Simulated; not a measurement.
# BaTiO3: normal modes, part 3 of 3

Aim: for BaTiO3, relax the cell and compute the harmonic modes.

DFT r2SCAN+U, scalar-relativistic, plane waves, PAW. The steps go on from the part before.

**4. The undisturbed cell**

Contents of input.yaml:

```yaml
crystal:
  lattice:
    - [2.8368974874, 1.637883528, 2.3209936158]
    - [-2.8368974874, 1.637883528, 2.3209936158]
    - [0.0, -6.5515341121, 4.6419872316]
  atoms:
    - { symbol: Ba, position: [0.9999656897, 0.9999656897, 0.4999828448] }
    - { symbol: Ba, position: [0.9999656897, 0.9999656897, 0.9999828448] }
    - { symbol: Ti, position: [0.507704875, 0.507704875, 0.2538524375] }
    - { symbol: Ti, position: [0.507704875, 0.507704875, 0.7538524375] }
    - { symbol: O, position: [0.4922539385, 0.4922539385, 0.4932607792] }
    - { symbol: O, position: [0.4922539385, 0.4922539385, 0.9932607792] }
    - { symbol: O, position: [0.4922539385, 0.9865215584, 0.2461269692] }
    - { symbol: O, position: [0.4922539385, 0.9865215584, 0.7461269692] }
    - { symbol: O, position: [0.9865215584, 0.4922539385, 0.2461269692] }
    - { symbol: O, position: [0.9865215584, 0.4922539385, 0.7461269692] }
basis:
  ecutwfc: 500
kpoints:
  mp_grid: { grid: [6, 6, 4] }
hamiltonian:
  xc: r2scan
  hubbard: { sites: [{ species: Ti, l: d, u_eff: 4.0 }] }
scf:
  occupations: { method: gaussian, width: 0.05 }
output:
  forces: true
  stress: true
  eigenvalues: true
```

The run is started by

```bash
> dft run input.yaml --threads 2 --pin off --max-ram 5120MiB --backend cpu --events-out ev --progress --plain --runs-dir out
```

Output:

```text
Warning: RAYON_NUM_THREADS=2 ignored (pool sized by the plan → 2); use --threads N
Ba: projections on atomic orbitals take those of the free atom [Kr 4d10] 5s2 5p6 6s2, of charge +0.00 (hamiltonian.pseudopotentials.projection_atoms); the dataset's partial waves leave at most 9.7e-6 of an orbital's norm unspanned inside its sphere
Ti: projections on atomic orbitals take those of the free atom [Ne] 3s2 3p6 3d2 4s2, of charge +0.00 (hamiltonian.pseudopotentials.projection_atoms); the dataset's partial waves leave at most 4.1e-7 of an orbital's norm unspanned inside its sphere
O: projections on atomic orbitals take those of the free atom [He] 2s2 2p4, of charge +0.00 (hamiltonian.pseudopotentials.projection_atoms); the dataset's partial waves leave at most 1.9e-8 of an orbital's norm unspanned inside its sphere
[... 11 set-up lines as earlier in the session ...]
Crystal: 10 atoms, lattice volume = 129.414 Å³
Basis set: ecut = 500 eV, 3301 PW (Γ), exchange–correlation on 120×120×240 points (64 copies of the dense FFT grid, shifted against one another)
Bands: 50, of which v1, the nominal top of the filled ones, is band 40 counted from 1 (39 counted from 0)
Symmetry: 4 space group operations
Space group: R3m (ITA 160), of the structure as read, at distance tolerance 5.1e-5 Å
k-points: 47 of 144 (time reversal used)
[... 10 set-up lines as earlier in the session ...]
Initial density: superposition of atomic densities (chi_scale 0.1, normalization cell, long waves of neutral atoms under a Hubbard term (reshape's long-wave potential 0.00 eV rms, cloud 2.81 Å wide))
[... 2 set-up lines as earlier in the session ...]
SCF iter   1: F=—  HF=-20361.660799 eV  |F-HF|=—  |Δ(HF+E_count)|=         —  Δρ=6.80e-2  dr2=8.36e0  dr2_τ=7.30e-1  ethr=3.10e-3  ⟨swp⟩=8.6  Hψ=11047  notcnv=0
preconditioner: auto → Resta (q_TF=auto, 2.518 Å⁻¹)  ε∞=4.7  [insulator: Δε(μ)=4.322 eV  Ē_g=13.147 eV  σ=0.050 eV  W_gap=1.00  n_scr=38 (ndim 8)  ℏωp=25.3 eV  f_vac=0.000  D(μ)=0.00/eV (n_scr^D=0)  ε∞_Penn≈4.7]
SCF iter   2: F=—  HF=-20360.854095 eV  |F-HF|=—  |Δ(HF+E_count)|=   8.07e-1  Δρ=3.42e-2  dr2=1.22e0  dr2_τ=1.93e-1  ethr=3.10e-3  ⟨swp⟩=3.9  Hψ=5392  notcnv=0  defer=170
SCF iter   3: F=—  HF=-20360.858218 eV  |F-HF|=—  |Δ(HF+E_count)|=   4.12e-3  Δρ=1.37e-2  dr2=2.57e-1  dr2_τ=2.27e-2  ethr=1.52e-3  ⟨swp⟩=2.3  Hψ=3361  notcnv=0  defer=170
SCF iter   4: F=—  HF=-20360.880712 eV  |F-HF|=—  |Δ(HF+E_count)|=   2.25e-2  Δρ=6.04e-3  dr2=3.88e-2  dr2_τ=5.90e-3  ethr=3.22e-4  ⟨swp⟩=2.9  Hψ=4035  notcnv=0  defer=166
SCF iter   5: F=—  HF=-20360.880255 eV  |F-HF|=—  |Δ(HF+E_count)|=   4.57e-4  Δρ=1.94e-3  dr2=4.78e-3  dr2_τ=3.97e-4  ethr=4.85e-5  ⟨swp⟩=3.9  Hψ=4800  notcnv=0  defer=103
SCF iter   6: F=—  HF=-20360.879986 eV  |F-HF|=—  |Δ(HF+E_count)|=   2.70e-4  Δρ=4.14e-4  dr2=2.71e-4  dr2_τ=1.94e-5  ethr=5.97e-6  ⟨swp⟩=2.4  Hψ=3892  notcnv=0  defer=103
SCF iter   7: F=—  HF=-20360.879977 eV  |F-HF|=—  |Δ(HF+E_count)|=   8.14e-6  Δρ=9.97e-5  dr2=1.21e-5  dr2_τ=7.48e-7  ethr=3.39e-7  ⟨swp⟩=2.4  Hψ=3178  notcnv=0  defer=102
SCF iter   8: F=—  HF=-20360.879978 eV  |F-HF|=—  |Δ(HF+E_count)|=   1.10e-7  Δρ=5.70e-5  dr2=3.29e-6  dr2_τ=4.65e-7  ethr=1.52e-8  ⟨swp⟩=2.0  Hψ=3641  notcnv=0  defer=102
SCF iter   9: F=-20360.879977 eV  HF=-20360.879977 eV  |F-HF|=1.47e-8  |Δ(HF+E_count)|=   5.50e-7  Δρ=6.37e-6  dr2=4.02e-8  dr2_τ=4.59e-9  ethr=1.25e-10  ⟨swp⟩=12.2  Hψ=12711  notcnv=0
SCF 1 converged in 9 iterations: F = -20360.879977 eV  dr2 = 4.02e-8
SCF converged after 9 iterations
Free energy (F): -20360.879977 eV
Harris-Foulkes:  -20360.879977 eV  (|F-HF|=1.47e-8)
Internal energy: -20360.879977 eV  (E = F + TS)
E sigma→0 (E₀):  -20360.879977 eV
Fermi energy:    11.458343 eV
--- Per-component energies (eV) ---
  E_band       = -362.588005
  E_kinetic    = 1946.435926
  E_local      = -4212.306564  (includes V_loc(G=0)·N_el)
  E_nonlocal   = 395.954051
  E_hartree    = 1638.722748
  E_xc         = -951.269313
  E_vxc        = -1209.217851  (∫ρ·V_xc dr)
  E_hubbard    = 6.525129  (on-site DFT+U / exact-exchange correction)
  E_vhub       = 4.609648  (the Hubbard potential's part of the band-sum identity)
  E_paw        = -13568.337744  (= ΣΔE_a)
  E_vpaw       = -639.021109  (= ΣTr[D̂ρ^β])
  E_aug_tail   = 0.006289  (compensation charges beyond the density's cutoff)
  E_vtau       = 73.500827  (kinetic-family band-sum trace: ∫τ·v_τ [+ j·A + Jᵃ·Aᵃ] dr)
  E_ewald      = -5616.052771
  E_core_change = -0.557728  (= ΣΔE_core)
  E_smearing   = -0.000000  (= −TS)
  E_closure    = -0.000000  (closes the sum)
  Σ components = -20360.879977   (vs F -20360.879977, Δ=0.00e0)
--- Forces (eV/Å), atoms counted from 1 ---
  atom   1  Ba     0.00000000    -0.00004960     0.00026710
  atom   2  Ba     0.00000000    -0.00004960     0.00026710
  atom   3  Ti    -0.00000000    -0.00068168    -0.00097129
  atom   4  Ti    -0.00000000    -0.00068168    -0.00097129
  atom   5  O      0.00000000     0.00064711     0.00069175
  atom   6  O      0.00000000     0.00064711     0.00069175
  atom   7  O     -0.00009367     0.00004814    -0.00003255
  atom   8  O     -0.00009367     0.00004814    -0.00003255
  atom   9  O      0.00009367     0.00004814    -0.00003255
  atom  10  O      0.00009367     0.00004814    -0.00003255
  max |Σ_I F_I| component: 1.55e-4 eV/Å
--- Stress (GPa, compression-positive) ---
       -0.011680       0.000000       0.000000
        0.000000      -0.012787       0.000485
        0.000000       0.000485      -0.017302
  P = ⅓ Tr σ = -0.0139 GPa (-0.139 kbar)
--- Band table (eV; the first three rows and the last of 47) ---
  k-point 0: bands = ["-49.8516", "-49.8500", "-24.9981", "-24.9548", "-24.9513", "-24.9499", "-24.9499", "-24.9481", "-15.3567", "-15.2302", "-8.0015", "-7.8239", "-7.0837", "-7.0837", "-7.0579", "-6.8910", "-0.1378", "-0.1375", "-0.1375", "0.0490", "0.0519", "0.2451", "5.9317", "7.1821", "7.1907", "7.5863", "7.5863", "7.5902", "8.0344", "8.0872", "8.3771", "8.4196", "8.7918", "8.7918", "8.8806", "9.1577", "9.1818", "9.7100", "9.7389", "9.7389", "12.9054", "12.9054", "12.9636", "13.0171", "14.2285", "14.2296", "14.2297", "14.2314", "14.2794", "15.6940"]
  k-point 1: bands = ["-49.8515", "-49.8504", "-24.9912", "-24.9592", "-24.9521", "-24.9516", "-24.9497", "-24.9484", "-15.3386", "-15.2492", "-7.9599", "-7.8285", "-7.0808", "-7.0800", "-7.0617", "-6.9386", "-0.1113", "-0.1113", "-0.0807", "0.0204", "0.0227", "0.1896", "6.1568", "7.2630", "7.2717", "7.3252", "7.5511", "7.5583", "8.1695", "8.1731", "8.4164", "8.4784", "8.6415", "8.6645", "8.7897", "9.2451", "9.2599", "9.3698", "9.6504", "9.6831", "12.9294", "13.0020", "13.1166", "13.1231", "14.0388", "14.0628", "14.2362", "14.2593", "14.6554", "15.9672"]
  k-point 2: bands = ["-49.8510", "-49.8510", "-24.9749", "-24.9749", "-24.9521", "-24.9521", "-24.9490", "-24.9490", "-15.2944", "-15.2944", "-7.8757", "-7.8757", "-7.0709", "-7.0709", "-7.0320", "-7.0320", "-0.0467", "-0.0467", "-0.0456", "-0.0456", "0.0551", "0.0551", "6.7237", "6.7237", "7.4314", "7.4314", "7.4402", "7.4402", "8.3769", "8.3769", "8.4216", "8.4216", "8.5715", "8.5715", "8.8134", "8.8134", "9.4503", "9.4503", "9.4580", "9.4580", "12.9663", "12.9663", "13.5725", "13.5725", "13.6103", "13.6103", "14.2481", "14.2481", "15.4109", "15.4109"]
  k-point 46: bands = ["-49.8495", "-49.8495", "-24.9961", "-24.9961", "-24.9927", "-24.9927", "-24.9703", "-24.9703", "-15.1071", "-15.1071", "-7.2029", "-7.2029", "-7.0374", "-7.0374", "-7.0355", "-7.0355", "-0.5034", "-0.5034", "-0.5000", "-0.5000", "-0.3201", "-0.3201", "5.5713", "5.5713", "6.1605", "6.1605", "6.9242", "6.9242", "7.0530", "7.0530", "7.7195", "7.7195", "7.7408", "7.7408", "9.4942", "9.4942", "9.4990", "9.4990", "9.9833", "9.9833", "14.4766", "14.4766", "14.5145", "14.5145", "14.6804", "14.6804", "16.4812", "16.4812", "17.8508", "17.8508"]
Occupation matrices written to <dir>
```

It took 38 s on 2 threads of Intel Xeon Platinum 8488C (Sapphire Rapids), shared host; peak memory 0.99 GiB.

The cell is repeated 2 times, 10 atoms in all. The reference gives a free energy of -20360.8800 eV, pressure -0.01 GPa, largest force 0.001 eV/Å and gap on the mesh 2.89 eV.

**5. Normal modes**

input.yaml: that of step 4 with these lines changed.

```diff
@@ -26,4 +26,8 @@
 output:
-  forces: true
-  stress: true
   eigenvalues: true
+phonons:
+  method: fd
+  supercell: [1, 1, 1]
+  amplitude: 0.02
+  eigenvectors: true
+  dielectric: false
```

The run is started by

```bash
> dft run input.yaml --threads 2 --pin off --max-ram 5120MiB --backend cpu --events-out ev --progress --plain --runs-dir out
```

Output:

```text
Warning: RAYON_NUM_THREADS=2 ignored (pool sized by the plan → 2); use --threads N
Ba: projections on atomic orbitals take those of the free atom [Kr 4d10] 5s2 5p6 6s2, of charge +0.00 (hamiltonian.pseudopotentials.projection_atoms); the dataset's partial waves leave at most 9.7e-6 of an orbital's norm unspanned inside its sphere
Ti: projections on atomic orbitals take those of the free atom [Ne] 3s2 3p6 3d2 4s2, of charge +0.00 (hamiltonian.pseudopotentials.projection_atoms); the dataset's partial waves leave at most 4.1e-7 of an orbital's norm unspanned inside its sphere
O: projections on atomic orbitals take those of the free atom [He] 2s2 2p4, of charge +0.00 (hamiltonian.pseudopotentials.projection_atoms); the dataset's partial waves leave at most 1.9e-8 of an orbital's norm unspanned inside its sphere
[... 11 set-up lines as earlier in the session ...]
Crystal: 10 atoms, lattice volume = 129.414 Å³
Basis set: ecut = 500 eV, 3301 PW (Γ), exchange–correlation on 240×240×480 points (512 copies of the dense FFT grid, shifted against one another)
Bands: 50, of which v1, the nominal top of the filled ones, is band 40 counted from 1 (39 counted from 0)
[... 1 set-up line as earlier in the session ...]
k-points: 47 of 144 (time reversal used)
[... 13 set-up lines as earlier in the session ...]
SCF iter   1: F=—  HF=-20361.660786 eV  |F-HF|=—  |Δ(HF+E_count)|=         —  Δρ=6.80e-2  dr2=8.36e0  dr2_τ=7.30e-1  ethr=3.10e-3  ⟨swp⟩=8.6  Hψ=11047  notcnv=0
preconditioner: auto → Resta (q_TF=auto, 2.518 Å⁻¹)  ε∞=4.7  [insulator: Δε(μ)=4.322 eV  Ē_g=13.147 eV  σ=0.050 eV  W_gap=1.00  n_scr=38 (ndim 8)  ℏωp=25.3 eV  f_vac=0.000  D(μ)=0.00/eV (n_scr^D=0)  ε∞_Penn≈4.7]
SCF iter   2: F=—  HF=-20360.854109 eV  |F-HF|=—  |Δ(HF+E_count)|=   8.07e-1  Δρ=3.42e-2  dr2=1.22e0  dr2_τ=1.93e-1  ethr=3.10e-3  ⟨swp⟩=3.9  Hψ=5392  notcnv=0  defer=170
SCF iter   3: F=—  HF=-20360.858235 eV  |F-HF|=—  |Δ(HF+E_count)|=   4.13e-3  Δρ=1.37e-2  dr2=2.57e-1  dr2_τ=2.27e-2  ethr=1.52e-3  ⟨swp⟩=2.3  Hψ=3361  notcnv=0  defer=170
SCF iter   4: F=—  HF=-20360.880732 eV  |F-HF|=—  |Δ(HF+E_count)|=   2.25e-2  Δρ=6.04e-3  dr2=3.88e-2  dr2_τ=5.90e-3  ethr=3.22e-4  ⟨swp⟩=2.9  Hψ=4035  notcnv=0  defer=166
SCF iter   5: F=—  HF=-20360.880276 eV  |F-HF|=—  |Δ(HF+E_count)|=   4.56e-4  Δρ=1.94e-3  dr2=4.78e-3  dr2_τ=3.97e-4  ethr=4.85e-5  ⟨swp⟩=3.9  Hψ=4800  notcnv=0  defer=103
SCF iter   6: F=—  HF=-20360.880009 eV  |F-HF|=—  |Δ(HF+E_count)|=   2.67e-4  Δρ=4.14e-4  dr2=2.71e-4  dr2_τ=1.94e-5  ethr=5.97e-6  ⟨swp⟩=2.4  Hψ=3892  notcnv=0  defer=103
SCF iter   7: F=—  HF=-20360.879998 eV  |F-HF|=—  |Δ(HF+E_count)|=   1.05e-5  Δρ=9.97e-5  dr2=1.21e-5  dr2_τ=7.48e-7  ethr=3.39e-7  ⟨swp⟩=2.4  Hψ=3178  notcnv=0  defer=102
SCF iter   8: F=—  HF=-20360.880000 eV  |F-HF|=—  |Δ(HF+E_count)|=   1.71e-6  Δρ=5.71e-5  dr2=3.29e-6  dr2_τ=4.65e-7  ethr=1.52e-8  ⟨swp⟩=2.0  Hψ=3620  notcnv=0  defer=102
SCF iter   9: F=—  HF=-20360.879998 eV  |F-HF|=—  |Δ(HF+E_count)|=   2.40e-6  Δρ=6.26e-6  dr2=3.89e-8  dr2_τ=4.53e-9  ethr=4.12e-9  ⟨swp⟩=2.0  Hψ=3612  notcnv=0  defer=102
SCF iter  10: F=—  HF=-20360.879998 eV  |F-HF|=—  |Δ(HF+E_count)|=   9.09e-9  Δρ=1.37e-6  dr2=2.04e-9  dr2_τ=2.14e-10  ethr=4.86e-11  ⟨swp⟩=2.4  Hψ=3918  notcnv=0  defer=102
[... 1 line left out ...]
SCF 1 converged in 11 iterations: F = -20360.879998 eV  dr2 = 2.05e-11
[... 2 set-up lines as earlier in the session ...]
[... 2 lines left out ...]
preconditioner: auto → Resta (q_TF=auto, 2.518 Å⁻¹)  ε∞=5.2  [insulator: Δε(μ)=2.893 eV  Ē_g=12.672 eV  σ=0.050 eV  W_gap=1.00  n_scr=38 (ndim 8)  ℏωp=26.1 eV  f_vac=0.000  D(μ)=0.00/eV (n_scr^D=0)  ε∞_Penn≈5.2]
[... 1 line left out ...]
SCF 2 converged in 2 iterations: F = -20360.879998 eV  dr2 = 7.68e-12
Symmetry: 2 space group operations
[... 2 lines left out ...]
preconditioner: auto → Resta (q_TF=auto, 2.518 Å⁻¹)  ε∞=5.2  [insulator: Δε(μ)=2.886 eV  Ē_g=12.679 eV  σ=0.050 eV  W_gap=1.00  n_scr=38 (ndim 8)  ℏωp=26.1 eV  f_vac=0.000  D(μ)=0.00/eV (n_scr^D=0)  ε∞_Penn≈5.2]
[... 9 lines left out ...]
SCF 3 converged in 10 iterations: F = -20360.877247 eV  dr2 = 1.26e-11
[... 2 lines left out ...]
preconditioner: auto → Resta (q_TF=auto, 2.518 Å⁻¹)  ε∞=5.3  [insulator: Δε(μ)=2.867 eV  Ē_g=12.663 eV  σ=0.050 eV  W_gap=1.00  n_scr=38 (ndim 8)  ℏωp=26.1 eV  f_vac=0.000  D(μ)=0.00/eV (n_scr^D=0)  ε∞_Penn≈5.3]
[... 6 lines left out ...]
SCF 4 converged in 7 iterations: F = -20360.877283 eV  dr2 = 8.09e-11
Symmetry: 1 space group operations
k-points: 76 of 144 (time reversal used)
[... 2 lines left out ...]
preconditioner: auto → Resta (q_TF=auto, 2.518 Å⁻¹)  ε∞=5.2  [insulator: Δε(μ)=2.883 eV  Ē_g=12.670 eV  σ=0.050 eV  W_gap=1.00  n_scr=38 (ndim 8)  ℏωp=26.1 eV  f_vac=0.000  D(μ)=0.00/eV (n_scr^D=0)  ε∞_Penn≈5.2]
[... 8 lines left out ...]
SCF 5 converged in 9 iterations: F = -20360.878434 eV  dr2 = 8.44e-11
[... 2 lines left out ...]
preconditioner: auto → Resta (q_TF=auto, 2.518 Å⁻¹)  ε∞=5.2  [insulator: Δε(μ)=2.895 eV  Ē_g=12.678 eV  σ=0.050 eV  W_gap=1.00  n_scr=38 (ndim 8)  ℏωp=26.1 eV  f_vac=0.000  D(μ)=0.00/eV (n_scr^D=0)  ε∞_Penn≈5.2]
[... 6 lines left out ...]
SCF 6 converged in 7 iterations: F = -20360.878417 eV  dr2 = 4.08e-11
[... 2 lines left out ...]
preconditioner: auto → Resta (q_TF=auto, 2.518 Å⁻¹)  ε∞=5.2  [insulator: Δε(μ)=2.878 eV  Ē_g=12.672 eV  σ=0.050 eV  W_gap=1.00  n_scr=38 (ndim 8)  ℏωp=26.1 eV  f_vac=0.000  D(μ)=0.00/eV (n_scr^D=0)  ε∞_Penn≈5.2]
[... 9 lines left out ...]
SCF 7 converged in 10 iterations: F = -20360.877215 eV  dr2 = 2.48e-11
[... 2 lines left out ...]
preconditioner: auto → Resta (q_TF=auto, 2.518 Å⁻¹)  ε∞=5.2  [insulator: Δε(μ)=2.876 eV  Ē_g=12.673 eV  σ=0.050 eV  W_gap=1.00  n_scr=38 (ndim 8)  ℏωp=26.1 eV  f_vac=0.000  D(μ)=0.00/eV (n_scr^D=0)  ε∞_Penn≈5.2]
[... 7 lines left out ...]
SCF 8 converged in 8 iterations: F = -20360.877201 eV  dr2 = 1.75e-11
[... 2 lines left out ...]
preconditioner: auto → Resta (q_TF=auto, 2.518 Å⁻¹)  ε∞=5.2  [insulator: Δε(μ)=2.902 eV  Ē_g=12.679 eV  σ=0.050 eV  W_gap=1.00  n_scr=38 (ndim 8)  ℏωp=26.1 eV  f_vac=0.000  D(μ)=0.00/eV (n_scr^D=0)  ε∞_Penn≈5.2]
[... 9 lines left out ...]
SCF 9 converged in 10 iterations: F = -20360.878451 eV  dr2 = 2.45e-11
[... 2 lines left out ...]
preconditioner: auto → Resta (q_TF=auto, 2.518 Å⁻¹)  ε∞=5.3  [insulator: Δε(μ)=2.861 eV  Ē_g=12.659 eV  σ=0.050 eV  W_gap=1.00  n_scr=38 (ndim 8)  ℏωp=26.1 eV  f_vac=0.000  D(μ)=0.00/eV (n_scr^D=0)  ε∞_Penn≈5.3]
[... 7 lines left out ...]
SCF 10 converged in 8 iterations: F = -20360.878617 eV  dr2 = 6.69e-11
[... 2 lines left out ...]
preconditioner: auto → Resta (q_TF=auto, 2.518 Å⁻¹)  ε∞=5.2  [insulator: Δε(μ)=2.845 eV  Ē_g=12.672 eV  σ=0.050 eV  W_gap=1.00  n_scr=38 (ndim 8)  ℏωp=26.1 eV  f_vac=0.000  D(μ)=0.00/eV (n_scr^D=0)  ε∞_Penn≈5.2]
[... 8 lines left out ...]
SCF 11 converged in 9 iterations: F = -20360.878218 eV  dr2 = 4.19e-11
iter 1 solved again at ethr=1.68e-9 eV; its pass at ethr=3.10e-3 eV (dr2=1.34e-6 eV) is discarded
SCF iter   1: F=—  HF=-20360.878212 eV  |F-HF|=—  |Δ(HF+E_count)|=         —  Δρ=3.51e-5  dr2=9.23e-7  dr2_τ=1.09e-5  ethr=1.68e-9  ⟨swp⟩=3.0  Hψ=9156  notcnv=0  defer=71
preconditioner: auto → Resta (q_TF=auto, 2.518 Å⁻¹)  ε∞=5.2  [insulator: Δε(μ)=2.871 eV  Ē_g=12.674 eV  σ=0.050 eV  W_gap=1.00  n_scr=38 (ndim 8)  ℏωp=26.1 eV  f_vac=0.000  D(μ)=0.00/eV (n_scr^D=0)  ε∞_Penn≈5.2]
SCF iter   2: F=—  HF=-20360.878220 eV  |F-HF|=—  |Δ(HF+E_count)|=   8.06e-6  Δρ=1.99e-5  dr2=2.68e-7  dr2_τ=4.62e-8  ethr=1.15e-9  ⟨swp⟩=2.0  Hψ=3757  notcnv=0  defer=71
SCF iter   3: F=—  HF=-20360.878220 eV  |F-HF|=—  |Δ(HF+E_count)|=   2.95e-8  Δρ=7.49e-6  dr2=7.02e-8  dr2_τ=1.09e-8  ethr=3.34e-10  ⟨swp⟩=2.1  Hψ=3162  notcnv=0  defer=71
SCF iter   4: F=—  HF=-20360.878220 eV  |F-HF|=—  |Δ(HF+E_count)|=   4.95e-9  Δρ=2.01e-6  dr2=5.49e-9  dr2_τ=9.11e-10  ethr=8.78e-11  ⟨swp⟩=2.0  Hψ=3364  notcnv=0  defer=71
SCF iter   5: F=—  HF=-20360.878220 eV  |F-HF|=—  |Δ(HF+E_count)|=  6.98e-10  Δρ=9.88e-7  dr2=1.59e-9  dr2_τ=1.14e-10  ethr=6.86e-12  ⟨swp⟩=2.0  Hψ=3391  notcnv=0  defer=71
SCF iter   6: F=—  HF=-20360.878220 eV  |F-HF|=—  |Δ(HF+E_count)|=  1.42e-10  Δρ=1.01e-6  dr2=1.20e-9  dr2_τ=1.34e-10  ethr=1.99e-12  ⟨swp⟩=2.0  Hψ=3752  notcnv=0  defer=71
SCF iter   7: F=-20360.878220 eV  HF=-20360.878220 eV  |F-HF|=0.00e0  |Δ(HF+E_count)|=  2.22e-10  Δρ=1.29e-7  dr2=2.12e-11  dr2_τ=1.84e-12  ethr=1.00e-12  ⟨swp⟩=3.0  Hψ=9418  notcnv=0
SCF 12 converged in 7 iterations: F = -20360.878220 eV  dr2 = 2.12e-11
iter 1 solved again at ethr=7.13e-7 eV; its pass at ethr=3.10e-3 eV (dr2=5.70e-4 eV) is discarded
SCF iter   1: F=—  HF=-20360.878671 eV  |F-HF|=—  |Δ(HF+E_count)|=         —  Δρ=4.30e-4  dr2=5.25e-4  dr2_τ=2.08e-5  ethr=7.13e-7  ⟨swp⟩=3.0  Hψ=16882  notcnv=0  defer=98
preconditioner: auto → Resta (q_TF=auto, 2.518 Å⁻¹)  ε∞=5.2  [insulator: Δε(μ)=2.883 eV  Ē_g=12.672 eV  σ=0.050 eV  W_gap=1.00  n_scr=38 (ndim 8)  ℏωp=26.1 eV  f_vac=0.000  D(μ)=0.00/eV (n_scr^D=0)  ε∞_Penn≈5.2]
Step cancelled. What follows is not a result of the run: it is the report of the last solve that finished, which converged after 7 SCF iterations.
Free energy (F): -20360.878220 eV
Harris-Foulkes:  -20360.878220 eV  (|F-HF|=0.00e0)
Internal energy: -20360.878220 eV  (E = F + TS)
E sigma→0 (E₀):  -20360.878220 eV
Fermi energy:    11.464323 eV
--- Per-component energies (eV) ---
  E_band       = -362.598893
  E_kinetic    = 1946.442665
  E_local      = -4212.457759  (includes V_loc(G=0)·N_el)
  E_nonlocal   = 395.956725
  E_hartree    = 1638.792841
  E_xc         = -951.270486
  E_vxc        = -1209.219421  (∫ρ·V_xc dr)
  E_hubbard    = 6.525240  (on-site DFT+U / exact-exchange correction)
  E_vhub       = 4.609656  (the Hubbard potential's part of the band-sum identity)
  E_paw        = -13568.339397  (= ΣΔE_a)
  E_vpaw       = -639.023617  (= ΣTr[D̂ρ^β])
  E_aug_tail   = 0.006289  (compensation charges beyond the density's cutoff)
  E_vtau       = 73.500844  (kinetic-family band-sum trace: ∫τ·v_τ [+ j·A + Jᵃ·Aᵃ] dr)
  E_ewald      = -5615.976609
  E_core_change = -0.557728  (= ΣΔE_core)
  E_smearing   = -0.000000  (= −TS)
  E_closure    = 0.000000  (closes the sum)
  Σ components = -20360.878220   (vs F -20360.878220, Δ=0.00e0)
--- Forces (eV/Å), atoms counted from 1 ---
  atom   1  Ba     0.00000000     0.17789359    -0.03609406
  atom   2  Ba     0.00000000    -0.04912179     0.03649368
  atom   3  Ti     0.00000000    -0.03151720     0.00452714
  atom   4  Ti     0.00000000    -0.04631757    -0.00628878
  atom   5  O      0.00000000    -0.05689805     0.03243986
  atom   6  O      0.00000000     0.03563754    -0.02429768
  atom   7  O      0.00386799    -0.00633778    -0.00677083
  atom   8  O      0.00041146    -0.00850052     0.00338045
  atom   9  O     -0.00386799    -0.00633778    -0.00677083
  atom  10  O     -0.00041146    -0.00850052     0.00338045
  max |Σ_I F_I| component: 5.84e-7 eV/Å
End of that report.
Error: SIGTERM received: cancelled by the caller after 1 completed SCF iterations
```

Run time: 9.5 min. Hardware: 2 threads of Intel Xeon Platinum 8488C (Sapphire Rapids), shared host.

It was stopped at the time limit.

**6. Results**

The summary covers parts 1 to 3. Changes of volume or cell count from the first structure of part 1.

| quantity | value |
| --- | --- |
| relaxed cell (conventional) | a = 5.674 Å, b = 5.674 Å, c = 6.963 Å, α = 90.00°, β = 90.00°, γ = 120.00° |
| space group (0.01 Å) | R3m (No. 160) |
| volume | 12.94 Å³/atom |
| zone-centre modes of this cell by finite displacements | timeout |

Relaxation raised the volume by 0.8 %. This part did not finish, so it gives no result.
